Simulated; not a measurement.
# Ni (Im-3m): all-electron LAPW single point from a Python script

A script is to give an all-electron LAPW single point; the system is Ni (Im-3m).

This is Ni in the bcc structure; at room conditions it is fcc.

Computed with the Python package of the program. Level of theory: DFT PBEsol, all-electron LAPW.

## 1. Starting point

It takes space group Im-3m (No. 229, cubic). The conventional cell has a = 2.767 Å, b = 2.767 Å, c = 2.767 Å, α = 90.00°, β = 90.00°, γ = 90.00°. Around Ni (site symmetry m-3m) lie 8 Ni at 2.40 Å.

No structure file is read: the coordinates are typed or built in the script.

## 2. The script

The input, ni_lapw.py:

```python
# -*- coding: utf-8 -*-
import dft
from ase import Atoms

config = {
    "k_length": 24,
    "occupations": "fermi_dirac",
    "smearing_width": 0.05,
    "scf_tol": 1e-08,
}

atoms = Atoms(
    ["Ni"],
    scaled_positions=[
        (0.0, 0.0, 0.0),
    ],
    cell=[
        (-1.383715, 1.383715, 1.383715),
        (1.383715, -1.383715, 1.383715),
        (1.383715, 1.383715, -1.383715),
    ],
    pbc=True,
)
atoms.set_initial_magnetic_moments([2.0])
ni = dft.Crystal.from_ase(atoms)

base = (
    ni.calculation()
    .functional(dft.Functional.PBESOL)
    .kpoints(length=config["k_length"])
    .occupations(config["occupations"], width=config["smearing_width"])
    .spin(dft.SpinTreatment.COLLINEAR)
    .scf(tolerance=config["scf_tol"])
    .pseudopotentials("all_electron", lapw=True)
)
res = base.run()
rep = res.report

print("%-22s %14.5f eV" % ("F = E - TS", rep["free_energy_ev"]))
print("%-22s %14.5f eV" % ("E", rep["internal_energy_ev"]))
print("%-22s %14.5f eV" % ("Harris-Foulkes", rep["harris_foulkes_ev"]))
print("%-22s %14.5f eV" % ("Fermi level", rep["fermi_energy_ev"]))

print("doubts on the final state:", rep["published_state_doubts"] or "none")
print("warnings:", sorted({n["data"]["kind"] for n in res.notices if n["data"].get("severity") in ("warning", "doubt")}) or "none")

errors = rep["lapw_basis_errors"]
print(f"estimated basis error {1000 * errors['total_ev_per_atom']:.3f} meV/atom, target {1000 * errors['basis_error_target_ev_per_atom']:.3f}")
for sphere in errors["spheres"]:
    print(f"  {sphere['species']:2s} muffin-tin radius {sphere['muffin_tin_radius_ang']:.3f} A, core shells {sphere['core_shells']}")
```

## 3. Launch

Launch:

```console
$ python ni_lapw.py
```

Log:

```text
F = E - TS               -41348.02142 eV
E                        -41348.00740 eV
Harris-Foulkes           -41348.02142 eV
Fermi level                  18.57956 eV
doubts on the final state: none
warnings: none
estimated basis error 0.068 meV/atom, target 0.250
  Ni muffin-tin radius 1.198 A, core shells 3
```

Wall time 16 s (1 thread of Arm Neoverse V2, shared host); peak memory 0.44 GiB.

## 4. Size and end state of the run

From the engine's report, whether the script printed it or not:

```tsv
item	value
SCF cycles in all	10
k-points solved	72
plane waves	177
bands	14
valence electrons	18
free energy (eV)	-41348.02142
Fermi level (eV)	18.580
```

## 5. Again, from the shell

The engine's input of that run, saved to a file, gives the whole log.

The input, input.yaml:

```yaml
crystal:
  lattice:
    - [-1.383715, 1.383715, 1.383715]
    - [1.383715, -1.383715, 1.383715]
    - [1.383715, 1.383715, -1.383715]
  atoms:
    - { symbol: Ni, position: [0.0, 0.0, 0.0], spin: 2.0 }
kpoints:
  mp_grid: { grid: [12, 12, 12] }
hamiltonian:
  xc: pbesol
  pseudopotentials: { kind: all_electron, lapw: {} }
magnetization:
  spin_polarized: true
scf:
  convergence: { dr2_threshold: 1.0e-08 }
  occupations: { method: fermi_dirac, width: 0.05 }
```

Launch:

```console
$ dft run input.yaml --threads 1 --pin off --max-ram 3072MiB --backend cpu --events-out ev --progress --plain --runs-dir out
```

Log (excerpt; [...] marks lines left out):

```text
Warning: RAYON_NUM_THREADS=1 ignored (pool sized by the plan → 1); use --threads N
LAPW: plane waves up to 10.134 Å⁻¹, error target 2.5e-4 eV per atom; small_component_spin mean_spin; Ni in spheres of 1.198 Å, 18 of its electrons in bands, Dirac shells [] (how accurate: hamiltonian.pseudopotentials.lapw.basis_error, Limitations)
[...]
Pseudopotentials: kind: all_electron
Pseudopotential: Ni, LAPW, valence charge 18, lapw/all_electron/scalar/gaussian/Ni, Koelling and Harmon's equation, gaussian nucleus
Functional definition: PBEsol
[...]
Crystal: 1 atoms, lattice volume = 10.597 Å³
Basis set: ecut = 391.30252498518644 eV, 177 PW (Γ), exchange–correlation at level 2
Bands: 14, of which v1, the nominal top of the filled ones, is band 9 counted from 1 (8 counted from 0)
Symmetry: 48 space group operations
Space group: Im-3m (ITA 229), of the structure as read, at distance tolerance 2.2e-5 Å
[...]
k-points: 72 of 1728
[...]
Starting moments: Σ|m| = 2 μB on 1 of 1 site
[...]
SCF iter   1: F=—  HF=-41348.127422 eV  |F-HF|=—  |Δ(HF+E_count)|=         —  Δρ=6.73e-2 (↑6.69e-2 ↓6.73e-2)  dr2=1.86e-4  dr2_m=4.38e-1  M=0.741 μB ∫|m|=0.776 μB  β_m=0.30  ethr=1.11e-6  ⟨swp⟩=4.4  Hψ=17595  notcnv=0
[...]
the basis was enlarged: its passes take 837.4 KiB over the memory plan, 2 of 2 planned eigensolver slots
[...]
SCF iter  10: F=-41348.021424 eV  HF=-41348.021424 eV  |F-HF|=7.28e-12  |Δ(HF+E_count)|=  1.53e-10  Δρ=1.30e-7 (↑1.98e-8 ↓1.30e-7)  dr2=1.06e-12  dr2_m=3.44e-13  M=0.452 μB ∫|m|=0.507 μB  ethr=1.00e-12  ⟨swp⟩=2.0  Hψ=5322  notcnv=0
[...]
SCF converged after 10 iterations
Magnetization: 0.4521 μB (9.2260 up, 8.7740 down)
Absolute magnetization: 0.5072 μB (∫|ρ↑−ρ↓|)
Spin contamination: 0.0036 ħ² per cell (⟨S²⟩ above its minimum at these occupations)
Per-site moments (μB) at R_I (Å): [(0.4714845956918925, 1.1983323237410408)]
Free energy (F): -41348.021424 eV
[...]
E sigma→0 (E₀):  -41348.014413 eV
Entropy (-TS):   -0.014022 eV (-14.022 meV/atom)
Fermi energy:    18.579560 eV
[...]
```

Wall time 15 s (1 thread of Arm Neoverse V2, shared host); peak memory 0.35 GiB.

Script and command line differ by 0.000 meV in the energy.

## 6. Summary of results

| quantity | value |
| --- | --- |
| free energy | -41348.0214 eV |
| gap on the mesh | none |
| moment, net / absolute | 0.45 / 0.51 μB per cell |

Filled and empty levels meet on the mesh: no gap at this level. Reading the output:
- All-electron totals depend on functional, relativistic treatment and basis; only differences at equal settings carry meaning.
- The magnetic order follows from the starting moments and needn't be the lowest.
- For a metal this k-point mesh is coarse: on a finer one energies can move by several to tens of meV an atom and pressures by half a GPa or more, differences at one mesh by less.
- An absolute Fermi energy rests on an arbitrary zero of the periodic potential and has no direct meaning.
- This isn't the structure that Ni takes at ambient conditions.
